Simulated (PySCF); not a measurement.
# Th⁸⁰⁺, Th⁸¹⁺, Th⁸²⁺: ionisation energies in even-tempered 17s10p5d5f4g, part 3 of 3

Aim: the ionisation energy of thorium from differences of total energies, at each level of theory, and how far each lands from the tabulated value where there is one.

PySCF 2.14.0; even-tempered 17s10p5d5f4g, no relativity, point nucleus. The scripts are equivalent inputs of a driver's runs. Earlier steps stand in the parts before.

## (4) Th⁸²⁺

**UHF**

File input.py:

```python
from pyscf import gto, scf, dft, mp, cc
mol = gto.M(atom="Th 0 0 0", charge=82, spin=2, symmetry="D2h",
            basis=gto.etbs([(0, 17, 66, 2.2), (1, 10, 86, 2.2), (2, 5, 330, 2.4), (3, 5, 500, 2.4), (4, 4, 750, 2.4)]))
mf = scf.UHF(mol)
mf.irrep_nelec = {'Ag': (2, 2), 'B1u': (1, 0), 'B2u': (1, 1), 'B3u': (1, 0)}
mf.kernel()
```

The program printed:

```text
damping factor = 0
level_shift factor = 0
DIIS = <class 'pyscf.scf.diis.CDIIS'>
diis_start_cycle = 1
diis_space = 10
diis_damp = 0
SCF conv_tol = 1e-09
SCF conv_tol_grad = None
number electrons alpha = 5  beta = 3
cycle= 1 E= -13673.1259173545  delta_E= -0.00585  |g|= 0.042  |ddm|= 0.00253
cycle= 2 E= -13673.125919157  delta_E= -1.8e-06  |g|= 0.000795  |ddm|= 5.5e-05
cycle= 3 E= -13673.1259191577  delta_E= -6.97e-10  |g|= 1.6e-06  |ddm|= 1.16e-06
converged SCF energy = -13673.1259191577  <S^2> = 2.0000186  2S+1 = 3.0000124
```

It used 14 s of CPU time after the integrals (shared host).

The occupied shells:

| shell | electrons | mean orbital energy (eV) | spread (eV) | rms radius (bohr) |
| --- | --- | --- | --- | --- |
| 1s α | 1 | -105552.5 | 0 | 0.0194 |
| 1s β | 1 | -105475.2 | 0 | 0.0194 |
| 2s α | 1 | -24894.4 | 0 | 0.0743 |
| 2s β | 1 | -24753.2 | 0 | 0.0743 |
| 2p α | 3 | -24506.6 | 49.923 | 0.0634 |
| 2p β | 1 | -24424.0 | 0 | 0.0634 |

⟨S²⟩ = 2.000, ⟨L²⟩ = 2.00.

Spin-orbit constants on these orbitals (cm⁻¹; bare nucleus, screened nucleus, mean field): 2p 11150000, 10900000, 10810000. To first order in LS coupling the lowest level has J = 2 and lies 670 eV below the centre of the term.

A non-relativistic calculation at this Z misses sizeable relativistic shifts. Spin-orbit coupling is strong in this species (close to jj coupling), so the high-spin LS determinant is a model state, not a physical level.

**LDA**

input.py, as changed from the run before:

```diff
@@ -3,3 +3,3 @@
             basis=gto.etbs([(0, 17, 66, 2.2), (1, 10, 86, 2.2), (2, 5, 330, 2.4), (3, 5, 500, 2.4), (4, 4, 750, 2.4)]))
-mf = scf.UHF(mol)
+mf = dft.UKS(mol, xc="LDA,VWN")
 mf.irrep_nelec = {'Ag': (2, 2), 'B1u': (1, 0), 'B2u': (1, 1), 'B3u': (1, 0)}
```

The program printed:

```text
damping factor = 0
level_shift factor = 0
DIIS = <class 'pyscf.scf.diis.CDIIS'>
diis_start_cycle = 1
diis_space = 10
diis_damp = 0
SCF conv_tol = 1e-09
SCF conv_tol_grad = None
number electrons alpha = 5  beta = 3
XC functionals = LDA,VWN
    P. A. M. Dirac.,  Math. Proc. Cambridge Philos. Soc. 26, 376 (1930)
    F. Bloch.,  Z. Phys. 57, 545 (1929)
    S. H. Vosko, L. Wilk, and M. Nusair.,  Can. J. Phys. 58, 1200 (1980)
cycle= 1 E= -13663.0010249289  delta_E= -0.0106  |g|= 0.038  |ddm|= 0.00616
cycle= 2 E= -13663.0010257707  delta_E= -8.42e-07  |g|= 0.000826  |ddm|= 5.27e-05
cycle= 3 E= -13663.0010257713  delta_E= -6.15e-10  |g|= 7.83e-06  |ddm|= 1.43e-06
converged SCF energy = -13663.0010257713  <S^2> = 2.0000055  2S+1 = 3.0000037
```

CPU time 0.62 s on a shared host, the integrals not counted.

**PBE**

File input.py:

```python
from pyscf import gto, scf, dft, mp, cc
mol = gto.M(atom="Th 0 0 0", charge=82, spin=2, symmetry="D2h",
            basis=gto.etbs([(0, 17, 66, 2.2), (1, 10, 86, 2.2), (2, 5, 330, 2.4), (3, 5, 500, 2.4), (4, 4, 750, 2.4)]))
mf = dft.UKS(mol, xc="PBE")
mf.irrep_nelec = {'Ag': (2, 2), 'B1u': (1, 0), 'B2u': (1, 1), 'B3u': (1, 0)}
mf.kernel()
```

The program printed:

```text
damping factor = 0
level_shift factor = 0
DIIS = <class 'pyscf.scf.diis.CDIIS'>
diis_start_cycle = 1
diis_space = 10
diis_damp = 0
SCF conv_tol = 1e-09
SCF conv_tol_grad = None
number electrons alpha = 5  beta = 3
XC functionals = PBE
    J. P. Perdew, K. Burke, and M. Ernzerhof.,  Phys. Rev. Lett. 77, 3865 (1996)
    J. P. Perdew, K. Burke, and M. Ernzerhof.,  Phys. Rev. Lett. 78, 1396 (1997)
    J. P. Perdew, K. Burke, and M. Ernzerhof.,  Phys. Rev. Lett. 77, 3865 (1996)
    J. P. Perdew, K. Burke, and M. Ernzerhof.,  Phys. Rev. Lett. 78, 1396 (1997)
cycle= 1 E= -13672.299654405  delta_E= -0.0077  |g|= 0.0146  |ddm|= 0.00627
cycle= 2 E= -13672.2996545581  delta_E= -1.53e-07  |g|= 0.000166  |ddm|= 1.96e-05
cycle= 3 E= -13672.2996545581  delta_E= -2.55e-11  |g|= 4.21e-06  |ddm|= 3.31e-07
converged SCF energy = -13672.2996545581  <S^2> = 2.0000075  2S+1 = 3.000005
```

CPU time 0.72 s on a shared host, the integrals not counted.

**PBE0**

File input.py:

```python
from pyscf import gto, scf, dft, mp, cc
mol = gto.M(atom="Th 0 0 0", charge=82, spin=2, symmetry="D2h",
            basis=gto.etbs([(0, 17, 66, 2.2), (1, 10, 86, 2.2), (2, 5, 330, 2.4), (3, 5, 500, 2.4), (4, 4, 750, 2.4)]))
mf = dft.UKS(mol, xc="PBE0")
mf.irrep_nelec = {'Ag': (2, 2), 'B1u': (1, 0), 'B2u': (1, 1), 'B3u': (1, 0)}
mf.kernel()
```

The program printed:

```text
damping factor = 0
level_shift factor = 0
DIIS = <class 'pyscf.scf.diis.CDIIS'>
diis_start_cycle = 1
diis_space = 10
diis_damp = 0
SCF conv_tol = 1e-09
SCF conv_tol_grad = None
number electrons alpha = 5  beta = 3
XC functionals = PBE0
    C. Adamo and V. Barone.,  J. Chem. Phys. 110, 6158 (1999)
    M. Ernzerhof and G. E. Scuseria.,  J. Chem. Phys. 110, 5029 (1999)
cycle= 1 E= -13672.5811274423  delta_E= -0.00626  |g|= 0.0181  |ddm|= 0.00487
cycle= 2 E= -13672.5811277164  delta_E= -2.74e-07  |g|= 0.00017  |ddm|= 2.5e-05
cycle= 3 E= -13672.5811277165  delta_E= -3.82e-11  |g|= 2.26e-06  |ddm|= 2.64e-07
converged SCF energy = -13672.5811277165  <S^2> = 2.0000097  2S+1 = 3.0000065
```

It used 2.7 s of CPU time after the integrals (shared host).

**r2SCAN**

File input.py:

```python
from pyscf import gto, scf, dft, mp, cc
mol = gto.M(atom="Th 0 0 0", charge=82, spin=2, symmetry="D2h",
            basis=gto.etbs([(0, 17, 66, 2.2), (1, 10, 86, 2.2), (2, 5, 330, 2.4), (3, 5, 500, 2.4), (4, 4, 750, 2.4)]))
mf = dft.UKS(mol, xc="R2SCAN")
mf.irrep_nelec = {'Ag': (2, 2), 'B1u': (1, 0), 'B2u': (1, 1), 'B3u': (1, 0)}
mf.kernel()
```

The program printed:

```text
damping factor = 0
level_shift factor = 0
DIIS = <class 'pyscf.scf.diis.CDIIS'>
diis_start_cycle = 1
diis_space = 10
diis_damp = 0
SCF conv_tol = 1e-09
SCF conv_tol_grad = None
number electrons alpha = 5  beta = 3
XC functionals = R2SCAN
    J. W. Furness, A. D. Kaplan, J. Ning, J. P. Perdew, and J. Sun.,  J. Phys. Chem. Lett. 11, 8208-8215 (2020)
    J. W. Furness, A. D. Kaplan, J. Ning, J. P. Perdew, and J. Sun.,  J. Phys. Chem. Lett. 11, 9248-9248 (2020)
    J. W. Furness, A. D. Kaplan, J. Ning, J. P. Perdew, and J. Sun.,  J. Phys. Chem. Lett. 11, 8208-8215 (2020)
    J. W. Furness, A. D. Kaplan, J. Ning, J. P. Perdew, and J. Sun.,  J. Phys. Chem. Lett. 11, 9248-9248 (2020)
cycle= 1 E= -13673.3188977678  delta_E= -0.00733  |g|= 0.0204  |ddm|= 0.0041
cycle= 2 E= -13673.3188980448  delta_E= -2.77e-07  |g|= 0.000162  |ddm|= 2.31e-05
cycle= 3 E= -13673.3188980449  delta_E= -2.18e-11  |g|= 6.65e-07  |ddm|= 2e-07
converged SCF energy = -13673.3188980449  <S^2> = 2.000013  2S+1 = 3.0000087
```

It used 1.9 s of CPU time after the integrals (shared host).

**TPSS**

File input.py:

```python
from pyscf import gto, scf, dft, mp, cc
mol = gto.M(atom="Th 0 0 0", charge=82, spin=2, symmetry="D2h",
            basis=gto.etbs([(0, 17, 66, 2.2), (1, 10, 86, 2.2), (2, 5, 330, 2.4), (3, 5, 500, 2.4), (4, 4, 750, 2.4)]))
mf = dft.UKS(mol, xc="TPSS")
mf.irrep_nelec = {'Ag': (2, 2), 'B1u': (1, 0), 'B2u': (1, 1), 'B3u': (1, 0)}
mf.kernel()
```

The program printed:

```text
damping factor = 0
level_shift factor = 0
DIIS = <class 'pyscf.scf.diis.CDIIS'>
diis_start_cycle = 1
diis_space = 10
diis_damp = 0
SCF conv_tol = 1e-09
SCF conv_tol_grad = None
number electrons alpha = 5  beta = 3
XC functionals = TPSS
    J. Tao, J. P. Perdew, V. N. Staroverov, and G. E. Scuseria.,  Phys. Rev. Lett. 91, 146401 (2003)
    J. P. Perdew, J. Tao, V. N. Staroverov, and G. E. Scuseria.,  J. Chem. Phys. 120, 6898 (2004)
    J. Tao, J. P. Perdew, V. N. Staroverov, and G. E. Scuseria.,  Phys. Rev. Lett. 91, 146401 (2003)
    J. P. Perdew, J. Tao, V. N. Staroverov, and G. E. Scuseria.,  J. Chem. Phys. 120, 6898 (2004)
cycle= 1 E= -13673.5932363944  delta_E= -0.00614  |g|= 0.016  |ddm|= 0.00534
cycle= 2 E= -13673.593236569  delta_E= -1.75e-07  |g|= 0.000147  |ddm|= 2.59e-05
cycle= 3 E= -13673.593236569  delta_E= -7.28e-12  |g|= 3.46e-06  |ddm|= 2.49e-07
converged SCF energy = -13673.593236569  <S^2> = 2.0000091  2S+1 = 3.0000061
```

CPU time 1.9 s on a shared host, the integrals not counted.

**BP86**

File input.py:

```python
from pyscf import gto, scf, dft, mp, cc
mol = gto.M(atom="Th 0 0 0", charge=82, spin=2, symmetry="D2h",
            basis=gto.etbs([(0, 17, 66, 2.2), (1, 10, 86, 2.2), (2, 5, 330, 2.4), (3, 5, 500, 2.4), (4, 4, 750, 2.4)]))
mf = dft.UKS(mol, xc="B88,P86")
mf.irrep_nelec = {'Ag': (2, 2), 'B1u': (1, 0), 'B2u': (1, 1), 'B3u': (1, 0)}
mf.kernel()
```

The program printed:

```text
damping factor = 0
level_shift factor = 0
DIIS = <class 'pyscf.scf.diis.CDIIS'>
diis_start_cycle = 1
diis_space = 10
diis_damp = 0
SCF conv_tol = 1e-09
SCF conv_tol_grad = None
number electrons alpha = 5  beta = 3
XC functionals = B88,P86
    A. D. Becke.,  Phys. Rev. A 38, 3098 (1988)
    J. P. Perdew.,  Phys. Rev. B 33, 8822 (1986)
cycle= 1 E= -13673.68736471  delta_E= -0.0074  |g|= 0.0136  |ddm|= 0.0053
cycle= 2 E= -13673.6873648331  delta_E= -1.23e-07  |g|= 8.39e-05  |ddm|= 1.66e-05
cycle= 3 E= -13673.687364833  delta_E= 2.18e-11  |g|= 8.87e-07  |ddm|= 8.72e-08
converged SCF energy = -13673.687364833  <S^2> = 2.0000073  2S+1 = 3.0000049
```

CPU time 0.72 s on a shared host, the integrals not counted.

**MP2 (all electrons)**

File input.py:

```python
from pyscf import gto, scf, dft, mp, cc
mol = gto.M(atom="Th 0 0 0", charge=82, spin=2, symmetry="D2h",
            basis=gto.etbs([(0, 17, 66, 2.2), (1, 10, 86, 2.2), (2, 5, 330, 2.4), (3, 5, 500, 2.4), (4, 4, 750, 2.4)]))
mf = scf.UHF(mol)
mf.irrep_nelec = {'Ag': (2, 2), 'B1u': (1, 0), 'B2u': (1, 1), 'B3u': (1, 0)}
mf.kernel()
mp.UMP2(mf, frozen=[[132, 133, 134, 135, 136, 137, 138, 139, 140, 141, 142], [132, 133, 134, 135, 136, 137, 138, 139, 140, 141, 142]]).kernel()
```

This step left no log, only its results.

It used 3.6 s of CPU time after the integrals (shared host).

With 8 electrons correlated, the MP2 correlation energy is -0.27451 hartree (-0.05921 same spin, -0.21530 opposite spin); the SCS form gives -0.27810. Largest pairs of shells: 2s-2p -0.0929, 2p-2p -0.0867, 1s-1s -0.0367, 1s-2p -0.0345, 2s-2s -0.0134.

## (5) How the shells move

Highest occupied Hartree-Fock shell of each state: Th⁸⁰⁺ 2p at -23665.0 eV; Th⁸¹⁺ 2p β at -24043.3 eV; Th⁸²⁺ 2p β at -24424.0 eV.

## (6) Differences of total energies

Ionisation energy: Th⁸⁰⁺ [Ne] (1S) → Th⁸¹⁺ [He] 2s2 2p5 (2P).

| method | value (eV) | less the reference (eV) | CPU time, both states (s) |
| --- | --- | --- | --- |
| UHF | 23661.8 | -1061.5 | 27 |
| LDA | 23652.6 | -1070.8 | 1.5 |
| PBE | 23654.8 | -1068.6 | 1.4 |
| PBE0 | 23657.0 | -1066.3 | 5.4 |
| r2SCAN | 23662.2 | -1061.1 | 3.8 |
| TPSS | 23654.4 | -1069.0 | 3.8 |
| BP86 | 23657.4 | -1066.0 | 1.4 |
| MP2 (all electrons) | 23663.5 | -1059.9 | 34 |
| SCS-MP2 (all electrons) | 23663.3 | -1060.1 | 34 |

Reference: 24060 ± 150 eV (theoretical estimate listed by NIST; NIST Atomic Spectra Database, ionization energies). A first-order spin-orbit estimate (lowest level to lowest level, LS coupling) adds -663.3 eV; the last energy column includes it. The calculation is non-relativistic, so it cannot be held against the reference.

Ionisation energy: Th⁸¹⁺ [He] 2s2 2p5 (2P) → Th⁸²⁺ [He] 2s2 2p4 (3P).

| method | value (eV) | less the reference (eV) | CPU time, both states (s) |
| --- | --- | --- | --- |
| UHF | 24040.5 | -439.5 | 27 |
| LDA | 24031.9 | -448.1 | 1.4 |
| PBE | 24037.9 | -442.1 | 1.4 |
| PBE0 | 24039.1 | -440.9 | 5.4 |
| r2SCAN | 24044.5 | -435.5 | 3.8 |
| TPSS | 24037.4 | -442.6 | 3.8 |
| BP86 | 24041.1 | -438.9 | 1.4 |
| MP2 (all electrons) | 24042.1 | -437.9 | 34 |
| SCS-MP2 (all electrons) | 24042.1 | -437.9 | 34 |

Reference: 24480 ± 160 eV (theoretical estimate listed by NIST; NIST Atomic Spectra Database, ionization energies). Spin-orbit coupling is strong in these open shells (close to jj coupling). The calculation is non-relativistic, so it cannot be held against the reference.

Times are CPU seconds on a shared host without the integrals; correlated rows include their Hartree-Fock run, whose time holds the symmetry-adapted start and any spin-orbit constants, while functionals begin from orbitals already made.

## (7) What came out

What follows sums up all 3 parts.

| quantity | value |
| --- | --- |
| ionisation energy, Th⁸⁰⁺ | UHF 23661.8, MP2 (all electrons) 23663.5 eV; reference 24060 ± 150 |
| ionisation energy, Th⁸¹⁺ | UHF 24040.5, MP2 (all electrons) 24042.1 eV; reference 24480 ± 160 |

What this shows: For the first difference the methods span 10.878 eV, from LDA (23652.6) to MP2 (all electrons) (23663.5). The reference is uncertain or not like for like (spin-orbit coupling or other relativistic terms), so no ranking of close methods is drawn. All values hold for this basis alone; no basis-set limit was taken.
